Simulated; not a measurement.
# Ta: a two-dimensional strain map

This session takes Ta and sets out to strain the cell in the xy plane and along z independently.

Method: DFT r2SCAN, scalar-relativistic, plane waves, PAW.

## Step 1: The system as given

Symmetry: Fm-3m, No. 225, cubic system. The conventional cell has a = 4.220 Å, b = 4.220 Å, c = 4.220 Å, α = 90.00°, β = 90.00°, γ = 90.00°. Ta (site symmetry m-3m) is surrounded by 12 Ta at 2.98 Å.

Coordinates:

```
CELL_PARAMETERS angstrom
0.00000 2.11000 2.11000
2.11000 0.00000 2.11000
2.11000 2.11000 0.00000
ATOMIC_POSITIONS crystal
Ta 0.00000 0.00000 0.00000
```

No relaxation comes first: the listed cell is the starting point.

## Step 2: Zero of energy

Reference values: F = -9944.0817 eV; pressure -1.67 GPa; largest force 0.000 eV/Å; gap on the mesh none (metal). It was computed beforehand with the settings of the runs below.

## Step 3: The scan: a two-dimensional strain map

The cell is strained by p along both x and y and by q along z, with fractional coordinates fixed.

## Step 4: Point p = -0.030, q = -0.030

File input.yaml:

```yaml
crystal:
  lattice:
    - [0.0, 2.0467, 2.0467]
    - [2.0467, 0.0, 2.0467]
    - [2.0467, 2.0467, 0.0]
  atoms:
    - { symbol: Ta, position: [0.0, 0.0, 0.0] }
basis:
  ecutwfc: 500
kpoints:
  mp_grid: { grid: [20, 20, 20] }
hamiltonian:
  xc: r2scan
scf:
  occupations: { method: gaussian, width: 0.15 }
output:
  forces: true
  stress: true
  eigenvalues: true
```

Started as:

```console
> dft run input.yaml --threads 1 --pin off --max-ram 2560MiB --backend cpu --events-out ev --progress --plain --runs-dir out
```

Standard output, shortened:

```text
Warning: RAYON_NUM_THREADS=1 ignored (pool sized by the plan → 1); use --threads N
[...]
Pseudopotentials: kind: paw
Pseudopotential: Ta, paw, valence charge 13, recommended cutoff 500 eV (meta_gga), Ta.paw
Functional definition: r2SCAN
[...]
Crystal: 1 atoms, lattice volume = 17.147 Å³
Basis set: ecut = 500 eV, 411 PW (Γ), exchange–correlation on 96×96×96 points (64 copies of the dense FFT grid, shifted against one another)
Bands: 11, of which v1, the nominal top of the filled ones, is band 7 counted from 1 (6 counted from 0)
Symmetry: 48 space group operations
Space group: Fm-3m (ITA 225), of the structure as read, at distance tolerance 2.6e-5 Å
k-points: 256 of 8000
[...]
SCF converged after 6 iterations
Free energy (F): -9943.999487 eV
[...]
E sigma→0 (E₀):  -9943.993796 eV
Entropy (-TS):   -0.011382 eV (-11.382 meV/atom)
Fermi energy:    19.994064 eV
[...]
--- Forces (eV/Å), atoms counted from 1 ---
  atom   1  Ta    -0.00000000     0.00000000    -0.00000000
[...]
--- Stress (GPa, compression-positive) ---
       19.134854       0.000000      -0.000000
       -0.000000      19.134854       0.000000
        0.000000       0.000000      19.134854
  P = ⅓ Tr σ = 19.1349 GPa (191.349 kbar)
--- Band table (eV; the first three rows and the last of 256) ---
  k-point 0: bands = ["-49.2304", "-14.4290", "-14.4290", "-14.4290", "11.0760", "20.4510", "20.4510", "20.4510", "24.0971", "24.0971", "32.7770"]
[...]
```

Wall time 14 s (1 thread of Intel Xeon at 2.50GHz (Skylake/Cascade Lake), shared host); peak memory 0.42 GiB.

## Step 5: At p = -0.030, q = 0.000

input.yaml, as its differences from that of step 4:

```diff
@@ -2,4 +2,4 @@
   lattice:
-    - [0.0, 2.0467, 2.0467]
-    - [2.0467, 0.0, 2.0467]
+    - [0.0, 2.0467, 2.11]
+    - [2.0467, 0.0, 2.11]
     - [2.0467, 2.0467, 0.0]
```

Started as:

```console
> dft run input.yaml --threads 1 --pin off --max-ram 2560MiB --backend cpu --events-out ev --progress --plain --runs-dir out
```

Standard output, shortened:

```text
[...]
SCF converged after 6 iterations
Free energy (F): -9944.054364 eV
[...]
E sigma→0 (E₀):  -9944.047952 eV
Entropy (-TS):   -0.012824 eV (-12.824 meV/atom)
Fermi energy:    19.303986 eV
[...]
--- Forces (eV/Å), atoms counted from 1 ---
  atom   1  Ta     0.00000000     0.00000000     0.00000000
[...]
--- Stress (GPa, compression-positive) ---
        9.858366       0.000000       0.000000
        0.000000       9.858366       0.000000
        0.000000       0.000000      13.953054
  P = ⅓ Tr σ = 11.2233 GPa (112.233 kbar)
--- Band table (eV; the first three rows and the last of 641) ---
  k-point 0: bands = ["-49.9752", "-15.2247", "-15.2161", "-15.2161", "10.5217", "19.4917", "19.9573", "19.9573", "22.9603", "23.6259", "32.0531"]
[...]
```

Run time: 33 s. Hardware: 1 thread of Intel Xeon at 2.50GHz (Skylake/Cascade Lake), shared host; peak memory 0.51 GiB.

## Step 6: At p = -0.030, q = 0.030

input.yaml, as its differences from that of step 5:

```diff
@@ -2,4 +2,4 @@
   lattice:
-    - [0.0, 2.0467, 2.11]
-    - [2.0467, 0.0, 2.11]
+    - [0.0, 2.0467, 2.1733]
+    - [2.0467, 0.0, 2.1733]
     - [2.0467, 2.0467, 0.0]
```

Started as:

```console
> dft run input.yaml --threads 1 --pin off --max-ram 2560MiB --backend cpu --events-out ev --progress --plain --runs-dir out
```

Standard output, shortened:

```text
Warning: RAYON_NUM_THREADS=1 ignored (pool sized by the plan → 1); use --threads N
[...]
Pseudopotentials: kind: paw
Pseudopotential: Ta, paw, valence charge 13, recommended cutoff 500 eV (meta_gga), Ta.paw
Functional definition: r2SCAN
[...]
Crystal: 1 atoms, lattice volume = 18.208 Å³
Basis set: ecut = 500 eV, 475 PW (Γ), exchange–correlation on 96×96×96 points (64 copies of the dense FFT grid, shifted against one another)
[...]
Fermi energy:    18.641420 eV
[...]
--- Forces (eV/Å), atoms counted from 1 ---
  atom   1  Ta     0.00000000     0.00000000    -0.00000000
[...]
--- Stress (GPa, compression-positive) ---
        1.713372       0.000000       0.000000
        0.000000       1.713372       0.000000
        0.000000       0.000000       8.708152
  P = ⅓ Tr σ = 4.0450 GPa (40.450 kbar)
--- Band table (eV; the first three rows and the last of 641) ---
  k-point 0: bands = ["-50.6807", "-15.9787", "-15.9552", "-15.9552", "10.0049", "18.5954", "19.5040", "19.5040", "21.8681", "23.1627", "31.3949"]
[...]
```

Wall time 36 s (1 thread of Intel Xeon at 2.50GHz (Skylake/Cascade Lake), shared host); peak memory 0.51 GiB.

## Step 7: At p = 0.000, q = -0.030

input.yaml, as its differences from that of step 6:

```diff
@@ -2,5 +2,5 @@
   lattice:
-    - [0.0, 2.0467, 2.1733]
-    - [2.0467, 0.0, 2.1733]
-    - [2.0467, 2.0467, 0.0]
+    - [0.0, 2.11, 2.0467]
+    - [2.11, 0.0, 2.0467]
+    - [2.11, 2.11, 0.0]
   atoms:
@@ -19 +19,5 @@
   eigenvalues: true
+  write_density: true
+  write_potential: true
+  elf: true
+  volumetric_format: npy
```

Started as:

```console
> dft run input.yaml --threads 1 --pin off --max-ram 2560MiB --backend cpu --events-out ev --progress --plain --runs-dir out
```

Standard output, shortened:

```text
Warning: RAYON_NUM_THREADS=1 ignored (pool sized by the plan → 1); use --threads N
[...]
Pseudopotentials: kind: paw
Pseudopotential: Ta, paw, valence charge 13, recommended cutoff 500 eV (meta_gga), Ta.paw
Functional definition: r2SCAN
[...]
Crystal: 1 atoms, lattice volume = 18.224 Å³
Basis set: ecut = 500 eV, 475 PW (Γ), exchange–correlation on 96×96×96 points (64 copies of the dense FFT grid, shifted against one another)
[...]
Fermi energy:    18.648135 eV
[...]
--- Forces (eV/Å), atoms counted from 1 ---
  atom   1  Ta    -0.00000000     0.00000000     0.00000000
[...]
--- Stress (GPa, compression-positive) ---
        5.805964       0.000000       0.000000
        0.000000       5.805964       0.000000
        0.000000       0.000000       1.460301
  P = ⅓ Tr σ = 4.3574 GPa (43.574 kbar)
--- Band table (eV; the first three rows and the last of 641) ---
  k-point 0: bands = ["-50.7108", "-15.9947", "-15.9947", "-15.9940", "9.9884", "19.0127", "19.0127", "19.4489", "22.2173", "22.8163", "31.3302"]
[...]
```

Run time: 49 s. Hardware: 1 thread of Intel Xeon at 2.50GHz (Skylake/Cascade Lake), shared host; peak memory 0.49 GiB.

The maps below are laid out on this run's own conventional cell (a, b, c = 2.984, 2.984, 4.093 Å).

Density in a lattice plane of the grid's cell (edges 2.98 and 4.09 Å, at 0.000 of the third edge), which holds Ta.

Values in e/Å³, 12 rows by 8 columns:
```
4.28 4.08 1.53 0.36 0.28 0.36 1.53 4.08
2.63 1.90 0.65 0.32 0.28 0.32 0.65 1.90
0.48 0.40 0.31 0.29 0.29 0.29 0.31 0.40
0.23 0.23 0.25 0.27 0.28 0.27 0.25 0.23
0.20 0.21 0.23 0.26 0.27 0.26 0.23 0.21
0.19 0.20 0.22 0.25 0.27 0.25 0.22 0.20
0.20 0.21 0.23 0.26 0.27 0.26 0.23 0.21
0.23 0.23 0.25 0.27 0.28 0.27 0.25 0.23
0.48 0.40 0.31 0.29 0.29 0.29 0.31 0.40
2.63 1.90 0.65 0.32 0.28 0.32 0.65 1.90
4.28 4.08 1.53 0.36 0.28 0.36 1.53 4.08
3.04 4.54 2.11 0.39 0.27 0.39 2.11 4.54
```
Columns run along the first of these edges and rows up along the second, over one cell in 8 and 12 even steps from the bottom left corner. Atoms in the plane (fractional): Ta at (0.00, 0.00).

ELF in the same plane.

Values, 12 rows by 8 columns:
```
0.42 0.70 0.56 0.21 0.42 0.21 0.56 0.70
0.63 0.58 0.30 0.38 0.61 0.38 0.30 0.58
0.16 0.15 0.27 0.59 0.71 0.59 0.27 0.15
0.23 0.30 0.46 0.58 0.61 0.58 0.46 0.30
0.51 0.51 0.48 0.44 0.42 0.44 0.48 0.51
0.60 0.55 0.45 0.34 0.30 0.34 0.45 0.55
0.51 0.51 0.48 0.44 0.42 0.44 0.48 0.51
0.23 0.30 0.46 0.58 0.61 0.58 0.46 0.30
0.16 0.15 0.27 0.59 0.71 0.59 0.27 0.15
0.63 0.58 0.30 0.38 0.61 0.38 0.30 0.58
0.42 0.70 0.56 0.21 0.42 0.21 0.56 0.70
0.00 0.52 0.66 0.17 0.31 0.17 0.66 0.52
```
Columns run along the first of these edges and rows up along the second, over one cell in 8 and 12 even steps from the bottom left corner. Atoms in the plane (fractional): Ta at (0.00, 0.00).

Both are smooth fields of the valence electrons: close to the nuclei they are not physical.

The highest ELF values outside the cores: 0.71 between the atoms, 1.8 Å from Ta.

## Step 8: At p = 0.000, q = 0.030

input.yaml, as its differences from that of step 7:

```diff
@@ -2,4 +2,4 @@
   lattice:
-    - [0.0, 2.11, 2.0467]
-    - [2.11, 0.0, 2.0467]
+    - [0.0, 2.11, 2.1733]
+    - [2.11, 0.0, 2.1733]
     - [2.11, 2.11, 0.0]
```

Started as:

```console
> dft run input.yaml --threads 1 --pin off --max-ram 2560MiB --backend cpu --events-out ev --progress --plain --runs-dir out
```

Standard output, shortened:

```text
Warning: RAYON_NUM_THREADS=1 ignored (pool sized by the plan → 1); use --threads N
[...]
Pseudopotentials: kind: paw
Pseudopotential: Ta, paw, valence charge 13, recommended cutoff 500 eV (meta_gga), Ta.paw
Functional definition: r2SCAN
[...]
Crystal: 1 atoms, lattice volume = 19.351 Å³
Basis set: ecut = 500 eV, 531 PW (Γ), exchange–correlation on 96×96×96 points (64 copies of the dense FFT grid, shifted against one another)
[...]
Fermi energy:    17.402920 eV
[...]
--- Forces (eV/Å), atoms counted from 1 ---
  atom   1  Ta    -0.00000000     0.00000000    -0.00000000
[...]
--- Stress (GPa, compression-positive) ---
       -7.941298       0.000000       0.000000
        0.000000      -7.941298       0.000000
        0.000000      -0.000000      -5.647014
  P = ⅓ Tr σ = -7.1765 GPa (-71.765 kbar)
--- Band table (eV; the first three rows and the last of 641) ---
  k-point 0: bands = ["-52.1205", "-17.4738", "-17.4671", "-17.4671", "8.9966", "17.6522", "18.0679", "18.0679", "20.7579", "21.3306", "29.9515"]
[...]
```

Run time: 49 s. Hardware: 1 thread of Intel Xeon at 2.50GHz (Skylake/Cascade Lake), shared host; peak memory 0.5 GiB.

Axes a, b and c in the maps are those of this run's conventional cell (a, b, c = 2.984, 2.984, 4.347 Å).

Density in a lattice plane of the grid's cell (edges 2.98 and 4.35 Å, at 0.000 of the third edge), which holds Ta.

Ten even steps from '0' (0.18 e/Å³) to '9' (4.54 e/Å³):
```
8997310000013799
9975200000002579
6542100000001245
2210000000000012
0000000000000000
0000000000000000
0000000000000000
0000000000000000
0000000000000000
0000000000000000
0000000000000000
0000000000000000
0000000000000000
0000000000000000
0000000000000000
2210000000000012
6542100000001245
9975200000002579
8997310000013799
6898410000014898
```
Columns run along the first of these edges and rows up along the second, over one cell in 16 and 20 even steps from the bottom left corner. Atoms in the plane (fractional): Ta at (0.00, 0.00).

ELF in the same plane.

Ten even steps from ' ' (0.00) to '@' (0.75):
```
::==%%@@%%==::--==--::==%%@@%%==
##%%@@@@**----++**++----**@@@@%%
%%%%%%**==--==**##**==--==**%%%%
++++==----==**%%@@%%**==----==++
::::::::==**##@@@@@@##**==::::::
::::--==++##%%%%@@%%%%##++==--::
==++++****##############****++++
********************************
######**++++++======++++++**####
######**++==============++**####
######**++++++======++++++**####
********************************
==++++****##############****++++
::::--==++##%%%%@@%%%%##++==--::
::::::::==**##@@@@@@##**==::::::
++++==----==**%%@@%%**==----==++
%%%%%%**==--==**##**==--==**%%%%
##%%@@@@**----++**++----**@@@@%%
::==%%@@%%==::--==--::==%%@@%%==
  ..**@@@@==::--==--::==@@@@**..
```
Columns run along the first of these edges and rows up along the second, over one cell in 16 and 20 even steps from the bottom left corner. Atoms in the plane (fractional): Ta at (0.00, 0.00).

Both are smooth fields of the valence electrons: close to the nuclei they are not physical.

Outside the cores ELF peaks at 0.71 between the atoms, 1.8 Å from Ta.

## Step 9: At p = 0.030, q = -0.030

File input.yaml:

```yaml
crystal:
  lattice:
    - [0.0, 2.1733, 2.0467]
    - [2.1733, 0.0, 2.0467]
    - [2.1733, 2.1733, 0.0]
  atoms:
    - { symbol: Ta, position: [0.0, 0.0, 0.0] }
basis:
  ecutwfc: 500
kpoints:
  mp_grid: { grid: [20, 20, 20] }
hamiltonian:
  xc: r2scan
scf:
  occupations: { method: gaussian, width: 0.15 }
output:
  forces: true
  stress: true
  eigenvalues: true
```

Started as:

```console
> dft run input.yaml --threads 1 --pin off --max-ram 2560MiB --backend cpu --events-out ev --progress --plain --runs-dir out
```

Standard output, shortened:

```text
[...]
SCF converged after 6 iterations
Free energy (F): -9944.082694 eV
[...]
E sigma→0 (E₀):  -9944.075693 eV
Entropy (-TS):   -0.014002 eV (-14.002 meV/atom)
Fermi energy:    17.400770 eV
[...]
--- Forces (eV/Å), atoms counted from 1 ---
  atom   1  Ta     0.00000000     0.00000000    -0.00000000
[...]
--- Stress (GPa, compression-positive) ---
       -5.052189       0.000000       0.000000
        0.000000      -5.052189       0.000000
        0.000000       0.000000     -12.361097
  P = ⅓ Tr σ = -7.4885 GPa (-74.885 kbar)
--- Band table (eV; the first three rows and the last of 641) ---
  k-point 0: bands = ["-52.0928", "-17.4432", "-17.4402", "-17.4402", "9.0112", "17.7065", "17.7065", "18.5038", "20.5057", "21.5600", "30.0161"]
[...]
```

It took 34 s on 1 thread of Intel Xeon at 2.50GHz (Skylake/Cascade Lake), shared host; peak memory 0.52 GiB.

## Step 10: Point p = 0.030, q = 0.000

input.yaml, as its differences from that of step 9:

```diff
@@ -2,4 +2,4 @@
   lattice:
-    - [0.0, 2.1733, 2.0467]
-    - [2.1733, 0.0, 2.0467]
+    - [0.0, 2.1733, 2.11]
+    - [2.1733, 0.0, 2.11]
     - [2.1733, 2.1733, 0.0]
```

Started as:

```console
> dft run input.yaml --threads 1 --pin off --max-ram 2560MiB --backend cpu --events-out ev --progress --plain --runs-dir out
```

Standard output, shortened:

```text
Warning: RAYON_NUM_THREADS=1 ignored (pool sized by the plan → 1); use --threads N
[...]
Pseudopotentials: kind: paw
Pseudopotential: Ta, paw, valence charge 13, recommended cutoff 500 eV (meta_gga), Ta.paw
Functional definition: r2SCAN
[...]
Crystal: 1 atoms, lattice volume = 19.932 Å³
Basis set: ecut = 500 eV, 531 PW (Γ), exchange–correlation on 96×96×96 points (64 copies of the dense FFT grid, shifted against one another)
[...]
Fermi energy:    16.818610 eV
[...]
--- Forces (eV/Å), atoms counted from 1 ---
  atom   1  Ta     0.00000000     0.00000000     0.00000000
[...]
--- Stress (GPa, compression-positive) ---
      -11.163384       0.000000       0.000000
        0.000000     -11.163384       0.000000
        0.000000       0.000000     -13.727708
  P = ⅓ Tr σ = -12.0182 GPa (-120.182 kbar)
--- Band table (eV; the first three rows and the last of 641) ---
  k-point 0: bands = ["-52.7947", "-18.1704", "-18.1704", "-18.1700", "8.5349", "17.2145", "17.2145", "17.6046", "20.0833", "20.6013", "29.2956"]
[...]
```

It took 36 s on 1 thread of Intel Xeon at 2.50GHz (Skylake/Cascade Lake), shared host; peak memory 0.52 GiB.

## Step 11: p = 0.030, q = 0.030

input.yaml, as its differences from that of step 10:

```diff
@@ -2,4 +2,4 @@
   lattice:
-    - [0.0, 2.1733, 2.11]
-    - [2.1733, 0.0, 2.11]
+    - [0.0, 2.1733, 2.1733]
+    - [2.1733, 0.0, 2.1733]
     - [2.1733, 2.1733, 0.0]
```

Started as:

```console
> dft run input.yaml --threads 1 --pin off --max-ram 2560MiB --backend cpu --events-out ev --progress --plain --runs-dir out
```

Standard output, shortened:

```text
[...]
SCF converged after 6 iterations
Free energy (F): -9943.978644 eV
[...]
E sigma→0 (E₀):  -9943.971979 eV
Entropy (-TS):   -0.013330 eV (-13.330 meV/atom)
Fermi energy:    16.252218 eV
[...]
--- Forces (eV/Å), atoms counted from 1 ---
  atom   1  Ta    -0.00000000    -0.00000000     0.00000000
[...]
--- Stress (GPa, compression-positive) ---
      -16.235266      -0.000000      -0.000000
       -0.000000     -16.235266      -0.000000
        0.000000       0.000000     -16.235266
  P = ⅓ Tr σ = -16.2353 GPa (-162.353 kbar)
--- Band table (eV; the first three rows and the last of 256) ---
  k-point 0: bands = ["-53.4571", "-18.8561", "-18.8561", "-18.8561", "8.0898", "16.7653", "16.7653", "16.7653", "19.6666", "19.6666", "28.6399"]
[...]
```

Wall time 15 s (1 thread of Intel Xeon at 2.50GHz (Skylake/Cascade Lake), shared host); peak memory 0.43 GiB.

## Step 12: p = -0.030, q = -0.015

input.yaml, as its differences from that of step 11:

```diff
@@ -2,5 +2,5 @@
   lattice:
-    - [0.0, 2.1733, 2.1733]
-    - [2.1733, 0.0, 2.1733]
-    - [2.1733, 2.1733, 0.0]
+    - [0.0, 2.0467, 2.07835]
+    - [2.0467, 0.0, 2.07835]
+    - [2.0467, 2.0467, 0.0]
   atoms:
@@ -19 +19,5 @@
   eigenvalues: true
+  write_density: true
+  write_potential: true
+  elf: true
+  volumetric_format: npy
```

Started as:

```console
> dft run input.yaml --threads 1 --pin off --max-ram 2560MiB --backend cpu --events-out ev --progress --plain --runs-dir out
```

Standard output, shortened:

```text
[...]
SCF converged after 6 iterations
Free energy (F): -9944.029088 eV
[...]
E sigma→0 (E₀):  -9944.023143 eV
Entropy (-TS):   -0.011890 eV (-11.890 meV/atom)
Fermi energy:    19.645640 eV
[...]
--- Forces (eV/Å), atoms counted from 1 ---
  atom   1  Ta    -0.00000000    -0.00000000     0.00000000
[...]
--- Stress (GPa, compression-positive) ---
       14.351595       0.000000       0.000000
        0.000000      14.351595       0.000000
        0.000000       0.000000      16.594204
  P = ⅓ Tr σ = 15.0991 GPa (150.991 kbar)
--- Band table (eV; the first three rows and the last of 641) ---
  k-point 0: bands = ["-49.6080", "-14.8324", "-14.8289", "-14.8289", "10.7939", "19.9632", "20.1985", "20.1985", "23.5237", "23.8605", "32.4063"]
[...]
```

Run time: 44 s. Hardware: 1 thread of Intel Xeon at 2.50GHz (Skylake/Cascade Lake), shared host; peak memory 0.49 GiB.

The maps below are laid out on this run's own conventional cell (a, b, c = 2.894, 2.894, 4.157 Å).

Density in a lattice plane of the grid's cell (edges 2.89 and 4.16 Å, at 0.000 of the third edge), which holds Ta.

Ten even steps from '0' (0.21 e/Å³) to '9' (4.36 e/Å³):
```
8997410000014799
9985310000013589
7653100000001356
3211000000000112
0000000000000000
0000000000000000
0000000000000000
0000000000000000
0000000000000000
0000000000000000
0000000000000000
0000000000000000
0000000000000000
0000000000000000
0000000000000000
3211000000000112
7653100000001356
9985310000013589
8997410000014799
6898520000025898
```
Columns run along the first of these edges and rows up along the second, over one cell in 16 and 20 even steps from the bottom left corner. Atoms in the plane (fractional): Ta at (0.00, 0.00).

ELF in the same plane.

Ten even steps from ' ' (0.00) to '@' (0.71):
```
::==%%@@%%++----==----++%%@@%%==
##%%@@@@##==--==**==--==##@@@@%%
@@@@@@##++====**##**====++##@@@@
****++==--==**%%@@%%**==--==++**
::::::--==**%%@@@@@@%%**==--::::
::::--==++##%%@@@@@@%%##++==--::
==++++****##############****++++
######**********************####
%%%%##****++++======++++****##%%
%%%%##**++++==========++++**##%%
%%%%##****++++======++++****##%%
######**********************####
==++++****##############****++++
::::--==++##%%@@@@@@%%##++==--::
::::::--==**%%@@@@@@%%**==--::::
****++==--==**%%@@%%**==--==++**
@@@@@@##++====**##**====++##@@@@
##%%@@@@##==--==**==--==##@@@@%%
::==%%@@%%++----==----++%%@@%%==
  ..**@@@@**----==----**@@@@**..
```
Columns run along the first of these edges and rows up along the second, over one cell in 16 and 20 even steps from the bottom left corner. Atoms in the plane (fractional): Ta at (0.00, 0.00).

Both are smooth fields of the valence electrons: close to the nuclei they are not physical.

Maxima of ELF outside the ion cores: 0.70 between the atoms, 1.7 Å from Ta.

## Step 13: At p = -0.030, q = 0.015

File input.yaml:

```yaml
crystal:
  lattice:
    - [0.0, 2.0467, 2.14165]
    - [2.0467, 0.0, 2.14165]
    - [2.0467, 2.0467, 0.0]
  atoms:
    - { symbol: Ta, position: [0.0, 0.0, 0.0] }
basis:
  ecutwfc: 500
kpoints:
  mp_grid: { grid: [20, 20, 20] }
hamiltonian:
  xc: r2scan
scf:
  occupations: { method: gaussian, width: 0.15 }
output:
  forces: true
  stress: true
  eigenvalues: true
```

Started as:

```console
> dft run input.yaml --threads 1 --pin off --max-ram 2560MiB --backend cpu --events-out ev --progress --plain --runs-dir out
```

Standard output, shortened:

```text
Warning: RAYON_NUM_THREADS=1 ignored (pool sized by the plan → 1); use --threads N
[...]
Pseudopotentials: kind: paw
Pseudopotential: Ta, paw, valence charge 13, recommended cutoff 500 eV (meta_gga), Ta.paw
Functional definition: r2SCAN
[...]
Crystal: 1 atoms, lattice volume = 17.943 Å³
Basis set: ecut = 500 eV, 475 PW (Γ), exchange–correlation on 96×96×96 points (64 copies of the dense FFT grid, shifted against one another)
[...]
Fermi energy:    18.969401 eV
[...]
--- Forces (eV/Å), atoms counted from 1 ---
  atom   1  Ta     0.00000000     0.00000000    -0.00000000
[...]
--- Stress (GPa, compression-positive) ---
        5.629882       0.000000       0.000000
        0.000000       5.629882       0.000000
        0.000000       0.000000      11.339102
  P = ⅓ Tr σ = 7.5330 GPa (75.330 kbar)
--- Band table (eV; the first three rows and the last of 641) ---
  k-point 0: bands = ["-50.3325", "-15.6066", "-15.5912", "-15.5912", "10.2588", "19.0359", "19.7262", "19.7262", "22.4081", "23.3935", "31.7163"]
[...]
```

Wall time 33 s (1 thread of Intel Xeon at 2.50GHz (Skylake/Cascade Lake), shared host); peak memory 0.51 GiB.

(Part 1 of 2 ends here.)
